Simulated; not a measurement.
# TiO: tests of the settings, part 2 of 2

Aim, for TiO: see how the k-point mesh on the displaced cell moves the results.

DFT r2SCAN, scalar-relativistic, plane waves, PAW.

### 7 K-point mesh on the displaced cell set to 6×6×6

The input, input.yaml:

```yaml
crystal:
  lattice:
    - [3.0543329017, -0.0506268666, 0.0118645954]
    - [-1.5710106034, 2.6498467261, -0.0139353822]
    - [0.0126737107, -0.0098713744, 3.2778685779]
  atoms:
    - { symbol: Ti, position: [0.6620042567, 0.2992635663, -0.0324780062] }
    - { symbol: O, position: [-0.0537248611, -0.0316539179, 0.4519320131] }
basis:
  ecutwfc: 500
kpoints:
  mp_grid: { grid: [6, 6, 6] }
hamiltonian:
  xc: r2scan
scf:
  occupations: { method: gaussian, width: 0.01 }
output:
  forces: true
  stress: true
  eigenvalues: true
```

The run is started by

```
> dft run input.yaml --threads 1 --pin off --max-ram 2560MiB --backend cpu --events-out ev --progress --plain --runs-dir out
```

Log:

```text
Warning: RAYON_NUM_THREADS=1 ignored (pool sized by the plan → 1); use --threads N
Engine: dft, x86_64-unknown-linux-gnu
Pseudopotentials: kind: paw
Pseudopotential: Ti, paw, valence charge 12, recommended cutoff 500 eV (meta_gga), Ti.paw
Pseudopotential: O, paw, valence charge 6, recommended cutoff 500 eV (meta_gga), O.paw
Functional definition: r2SCAN
  parameter k0 = 0.174
  parameter k1 = 0.065
  parameter a1 = 4.9479
  exchange = r2scan_x(k0 = k0, k1 = k1, a1 = a1)
  correlation = r2scan_c
Crystal: 2 atoms, lattice volume = 26.268 Å³
Basis set: ecut = 500 eV, 667 PW (Γ), exchange–correlation on 96×96×96 points (64 copies of the dense FFT grid, shifted against one another)
Bands: 13, of which v1, the nominal top of the filled ones, is band 9 counted from 1 (8 counted from 0)
Symmetry: 1 space group operations
Space group: P1 (ITA 1), of the structure as read, at distance tolerance 3.0e-5 Å
k-points: 112 of 216 (time reversal used)
Non-local potential: Ti, projectors of the file, l = 0: 3, l = 1: 2, l = 2: 3, l = 3: 1
Non-local potential: O, projectors of the file, l = 0: 2, l = 1: 2, l = 2: 1
PAW form: soft (Blöchl's): semilocal exchange-correlation on the pseudo side does not see the compensation charge
PAW frozen core: Ti, regenerated for the run's functional (the file was generated under x = pbe(κ = 0.804, μ = 0.2195149727645171), c = pbe(β = 0.06672455060314922))
PAW frozen core: O, regenerated for the run's functional (the file was generated under x = pbe(κ = 0.804, μ = 0.2195149727645171), c = pbe(β = 0.06672455060314922))
PAW one-centre angular grid: Ti, 590 points (default); XC on 160 Gauss nodes
PAW one-centre angular grid: O, 302 points (default); XC on 160 Gauss nodes
Initial density: superposition of atomic densities (neutral atoms: chi_scale 0, normalization atom), corrected by the library's trained network
Initial wavefunctions: pseudopotential atomic-orbital guess
Functional: x = r2scan, c = r2scan; τ floored in thin density (d = 2e-4 eV/Å³)
SCF iter   1: F=—  HF=-3074.430573 eV  |F-HF|=—  |Δ(HF+E_count)|=         —  Δρ=2.61e-2  dr2=2.15e-1  dr2_τ=6.59e-2  ethr=1.77e-3  ⟨swp⟩=4.4  Hψ=6721  notcnv=0
preconditioner: auto → none  [insulator: Δε(μ)=0.226 eV  Ē_g=9.338 eV  σ=0.010 eV  W_gap=1.00  n_scr=8 (ndim 8)  ℏωp=22.9 eV  f_vac=0.000  D(μ)=0.00/eV (n_scr^D=0)  ε∞_Penn≈7.0]
SCF iter   2: F=—  HF=-3074.524112 eV  |F-HF|=—  |Δ(HF+E_count)|=   9.35e-2  Δρ=3.40e-2  dr2=2.96e-1  dr2_τ=3.45e-2  ethr=1.19e-3  ⟨swp⟩=2.8  Hψ=3696  notcnv=0
SCF iter   3: F=—  HF=-3074.469448 eV  |F-HF|=—  |Δ(HF+E_count)|=   5.47e-2  Δρ=5.66e-3  dr2=3.63e-3  dr2_τ=5.52e-4  ethr=1.19e-3  ⟨swp⟩=2.0  Hψ=2819  notcnv=0
SCF iter   4: F=—  HF=-3074.471301 eV  |F-HF|=—  |Δ(HF+E_count)|=   1.85e-3  Δρ=2.82e-3  dr2=8.71e-4  dr2_τ=1.63e-4  ethr=2.02e-5  ⟨swp⟩=2.1  Hψ=2037  notcnv=0
SCF iter   5: F=—  HF=-3074.471831 eV  |F-HF|=—  |Δ(HF+E_count)|=   5.30e-4  Δρ=3.14e-4  dr2=3.59e-5  dr2_τ=1.54e-6  ethr=4.84e-6  ⟨swp⟩=2.1  Hψ=2374  notcnv=0
SCF iter   6: F=—  HF=-3074.471827 eV  |F-HF|=—  |Δ(HF+E_count)|=   4.62e-6  Δρ=1.15e-4  dr2=4.05e-6  dr2_τ=2.21e-7  ethr=2.00e-7  ⟨swp⟩=2.0  Hψ=1906  notcnv=0
SCF iter   7: F=—  HF=-3074.471826 eV  |F-HF|=—  |Δ(HF+E_count)|=   4.38e-7  Δρ=4.49e-5  dr2=6.32e-7  dr2_τ=2.01e-8  ethr=2.25e-8  ⟨swp⟩=1.4  Hψ=1551  notcnv=0
SCF iter   8: F=-3074.471826 eV  HF=-3074.471826 eV  |F-HF|=1.32e-9  |Δ(HF+E_count)|=   7.78e-8  Δρ=4.83e-6  dr2=4.21e-9  dr2_τ=1.80e-10  ethr=5.56e-10  ⟨swp⟩=5.0  Hψ=6031  notcnv=0
SCF 1 converged in 8 iterations: F = -3074.471826 eV  dr2 = 4.21e-9
SCF converged after 8 iterations
Free energy (F): -3074.471826 eV
Harris-Foulkes:  -3074.471826 eV  (|F-HF|=1.32e-9)
Internal energy: -3074.471826 eV  (E = F + TS)
E sigma→0 (E₀):  -3074.471826 eV
Fermi energy:    11.475585 eV
--- Per-component energies (eV) ---
  E_band       = -201.742919
  E_kinetic    = 439.844480
  E_local      = -1120.647934  (includes V_loc(G=0)·N_el)
  E_nonlocal   = 54.721102
  E_hartree    = 429.383273
  E_xc         = -164.293283
  E_vxc        = -235.603241  (∫ρ·V_xc dr)
  E_paw        = -1215.156323  (= ΣΔE_a)
  E_vpaw       = -214.745046  (= ΣTr[D̂ρ^β])
  E_aug_tail   = 0.001075  (compensation charges beyond the density's cutoff)
  E_vtau       = 15.920400  (kinetic-family band-sum trace: ∫τ·v_τ [+ j·A + Jᵃ·Aᵃ] dr)
  E_ewald      = -1498.038818
  E_core_change = -0.285398  (= ΣΔE_core)
  E_smearing   = -0.000000  (= −TS)
  E_closure    = 0.000000  (closes the sum)
  Σ components = -3074.471826   (vs F -3074.471826, Δ=0.00e0)
--- Forces (eV/Å), atoms counted from 1 ---
  atom   1  Ti    -0.36600462    -0.01826933     0.04895462
  atom   2  O      0.36599843     0.01826034    -0.04901419
  max |Σ_I F_I| component: 5.96e-5 eV/Å
--- Stress (GPa, compression-positive) ---
      -32.683888       7.428354       0.370951
        7.428353     -31.438726       0.070804
        0.370956       0.070804     -54.543322
  P = ⅓ Tr σ = -39.5553 GPa (-395.553 kbar)
--- Band table (eV; the first three rows and the last of 112) ---
  k-point 0: bands = ["-48.9952", "-24.1991", "-23.9488", "-23.8961", "-9.2127", "6.8369", "7.4849", "7.6890", "9.0620", "11.9123", "12.4732", "12.8607", "13.0850"]
  k-point 1: bands = ["-48.9928", "-24.2339", "-23.9463", "-23.8941", "-9.1031", "5.7935", "7.4893", "7.7958", "9.9156", "11.7674", "12.3851", "13.1219", "13.3030"]
  k-point 2: bands = ["-48.9881", "-24.3027", "-23.9412", "-23.8902", "-8.8764", "4.5159", "7.4598", "8.0258", "10.8404", "11.5752", "12.0012", "13.1104", "13.5792"]
  k-point 111: bands = ["-48.9441", "-24.2617", "-24.2458", "-23.9536", "-8.5462", "5.4344", "5.4565", "7.1935", "10.2146", "12.6178", "13.2312", "13.6222", "13.9182"]
```

Wall time 6.6 s (1 thread of Intel Xeon Platinum 8488C (Sapphire Rapids), shared host); peak memory 0.45 GiB.

Read-out: -1537.2359 eV/atom at zero smearing, pressure -39.56 GPa, largest force 0.370 eV/Å and a gap of 0.20 eV on the mesh.

### 8 K-point mesh on the displaced cell: 8×8×6

input.yaml, as its differences from that of step 7:

```diff
@@ -11,3 +11,3 @@
 kpoints:
-  mp_grid: { grid: [6, 6, 6] }
+  mp_grid: { grid: [8, 8, 6] }
 hamiltonian:
```

The run is started by

```
> dft run input.yaml --threads 1 --pin off --max-ram 2560MiB --backend cpu --events-out ev --progress --plain --runs-dir out
```

Log:

```text
Warning: RAYON_NUM_THREADS=1 ignored (pool sized by the plan → 1); use --threads N
[... 10 set-up lines as earlier in the session ...]
Crystal: 2 atoms, lattice volume = 26.268 Å³
Basis set: ecut = 500 eV, 667 PW (Γ), exchange–correlation on 96×96×96 points (64 copies of the dense FFT grid, shifted against one another)
Bands: 13, of which v1, the nominal top of the filled ones, is band 9 counted from 1 (8 counted from 0)
[... 2 set-up lines as earlier in the session ...]
k-points: 196 of 384 (time reversal used)
[... 10 set-up lines as earlier in the session ...]
SCF iter   1: F=—  HF=-3074.426492 eV  |F-HF|=—  |Δ(HF+E_count)|=         —  Δρ=2.61e-2  dr2=2.15e-1  dr2_τ=6.59e-2  ethr=1.77e-3  ⟨swp⟩=4.4  Hψ=11766  notcnv=0
preconditioner: auto → none  [insulator: Δε(μ)=0.513 eV  Ē_g=9.337 eV  σ=0.010 eV  W_gap=1.00  n_scr=8 (ndim 8)  ℏωp=22.9 eV  f_vac=0.000  D(μ)=0.00/eV (n_scr^D=0)  ε∞_Penn≈7.0]
SCF iter   2: F=—  HF=-3074.520514 eV  |F-HF|=—  |Δ(HF+E_count)|=   9.40e-2  Δρ=3.39e-2  dr2=2.95e-1  dr2_τ=3.43e-2  ethr=1.19e-3  ⟨swp⟩=2.8  Hψ=6431  notcnv=0
SCF iter   3: F=—  HF=-3074.466115 eV  |F-HF|=—  |Δ(HF+E_count)|=   5.44e-2  Δρ=5.67e-3  dr2=3.71e-3  dr2_τ=5.54e-4  ethr=1.19e-3  ⟨swp⟩=2.0  Hψ=4919  notcnv=0
SCF iter   4: F=—  HF=-3074.468002 eV  |F-HF|=—  |Δ(HF+E_count)|=   1.89e-3  Δρ=2.81e-3  dr2=8.73e-4  dr2_τ=1.63e-4  ethr=2.06e-5  ⟨swp⟩=2.2  Hψ=3572  notcnv=0
SCF iter   5: F=—  HF=-3074.468531 eV  |F-HF|=—  |Δ(HF+E_count)|=   5.29e-4  Δρ=3.24e-4  dr2=3.82e-5  dr2_τ=1.68e-6  ethr=4.85e-6  ⟨swp⟩=2.1  Hψ=4158  notcnv=0
SCF iter   6: F=—  HF=-3074.468525 eV  |F-HF|=—  |Δ(HF+E_count)|=   6.01e-6  Δρ=1.17e-4  dr2=4.16e-6  dr2_τ=2.34e-7  ethr=2.12e-7  ⟨swp⟩=2.0  Hψ=3331  notcnv=0
SCF iter   7: F=—  HF=-3074.468525 eV  |F-HF|=—  |Δ(HF+E_count)|=   4.61e-7  Δρ=4.61e-5  dr2=6.62e-7  dr2_τ=2.17e-8  ethr=2.31e-8  ⟨swp⟩=1.4  Hψ=2712  notcnv=0
SCF iter   8: F=-3074.468525 eV  HF=-3074.468525 eV  |F-HF|=1.62e-9  |Δ(HF+E_count)|=   8.32e-8  Δρ=4.93e-6  dr2=4.64e-9  dr2_τ=1.78e-10  ethr=5.56e-10  ⟨swp⟩=3.0  Hψ=8815  notcnv=0
SCF 1 converged in 8 iterations: F = -3074.468525 eV  dr2 = 4.64e-9
SCF converged after 8 iterations
Free energy (F): -3074.468525 eV
Harris-Foulkes:  -3074.468525 eV  (|F-HF|=1.62e-9)
Internal energy: -3074.468525 eV  (E = F + TS)
E sigma→0 (E₀):  -3074.468525 eV
Fermi energy:    11.342925 eV
--- Per-component energies (eV) ---
  E_band       = -201.732715
  E_kinetic    = 439.850036
  E_local      = -1120.659321  (includes V_loc(G=0)·N_el)
  E_nonlocal   = 54.726592
  E_hartree    = 429.390222
  E_xc         = -164.293246
  E_vxc        = -235.601621  (∫ρ·V_xc dr)
  E_paw        = -1215.159667  (= ΣΔE_a)
  E_vpaw       = -214.749164  (= ΣTr[D̂ρ^β])
  E_aug_tail   = 0.001076  (compensation charges beyond the density's cutoff)
  E_vtau       = 15.919569  (kinetic-family band-sum trace: ∫τ·v_τ [+ j·A + Jᵃ·Aᵃ] dr)
  E_ewald      = -1498.038818
  E_core_change = -0.285398  (= ΣΔE_core)
  E_smearing   = -0.000000  (= −TS)
  E_closure    = -0.000000  (closes the sum)
  Σ components = -3074.468525   (vs F -3074.468525, Δ=0.00e0)
--- Forces (eV/Å), atoms counted from 1 ---
  atom   1  Ti    -0.36616093    -0.01876046     0.04716887
  atom   2  O      0.36615505     0.01875182    -0.04722387
  max |Σ_I F_I| component: 5.50e-5 eV/Å
--- Stress (GPa, compression-positive) ---
      -32.580160       7.467728       0.373592
        7.467727     -31.296620       0.069982
        0.373597       0.069983     -54.721156
  P = ⅓ Tr σ = -39.5326 GPa (-395.326 kbar)
--- Band table (eV; the first three rows and the last of 196) ---
  k-point 0: bands = ["-48.9942", "-24.1985", "-23.9482", "-23.8947", "-9.2129", "6.8359", "7.4850", "7.6893", "9.0624", "11.9121", "12.4737", "12.8619", "13.0854"]
  k-point 1: bands = ["-48.9918", "-24.2334", "-23.9457", "-23.8927", "-9.1032", "5.7929", "7.4893", "7.7960", "9.9158", "11.7670", "12.3866", "13.1224", "13.3040"]
  k-point 2: bands = ["-48.9871", "-24.3021", "-23.9406", "-23.8888", "-8.8765", "4.5156", "7.4599", "8.0260", "10.8406", "11.5747", "12.0028", "13.1115", "13.5796"]
  k-point 195: bands = ["-48.9431", "-24.2610", "-24.2452", "-23.9522", "-8.5464", "5.4340", "5.4567", "7.1937", "10.2144", "12.6182", "13.2312", "13.6239", "13.9193"]
```

Run time: 13 s. Hardware: 1 thread of Intel Xeon Platinum 8488C (Sapphire Rapids), shared host; peak memory 0.48 GiB.

Result: -1537.2343 eV/atom at zero smearing, pressure -39.53 GPa, largest force 0.370 eV/Å and a gap of 0.46 eV on the mesh.

### 9 What the k-point mesh on the displaced cell changes

Energies are per atom, extrapolated to zero smearing, and count from the run at 12×12×8. Pressure is positive in compression.

```csv
mesh,ΔE (meV/atom),pressure (GPa),largest change of a force component (eV/Å),gap on the mesh (eV),irreducible points,SCF cycles,CPU time
1×1×1,1838,-10.69,1.113,2.735,1,12,2.7 s
4×4×2,25.8,-39.35,0.061,0.521,20,8,2.4 s
4×4×4,20.4,-39.24,0.031,0.522,36,8,3.2 s
6×6×4,-0.77,-39.53,0.004,0.228,76,8,4.9 s
6×6×6,-1.42,-39.56,0.001,0.199,112,8,6.5 s
8×8×6,0.23,-39.53,0.000,0.464,196,8,12 s
12×12×8,0.00,-39.54,0.000,0.202,580,8,32 s
```

CPU times come from a shared host, so they are rough.

### 10 Outcome

What follows sums up all 2 parts.

| quantity | value |
| --- | --- |
| k-point mesh on the displaced cell: within 10 and 1 meV/atom of 12×12×8 from | 6×6×4; 8×8×6 |

In words: In the sweep of the k-point mesh on the displaced cell, 8×8×6 already comes within 1 meV/atom of the reference, and so do all later runs, at about 0.39 of the reference's time. That is measured against the best run here, which may itself be short of the limit. A mesh shows the true gap only if it holds both band edges, so the gap need not fall steadily as the mesh grows. The error changes sign along the series, since a k mesh isn't variational. Forces stay within 0.01 eV/Å of the reference from 6×6×4 on. The listed cell is far from this method's equilibrium (-39.6 GPa, forces up to 0.00 eV/Å), so its values are not those of the relaxed crystal.
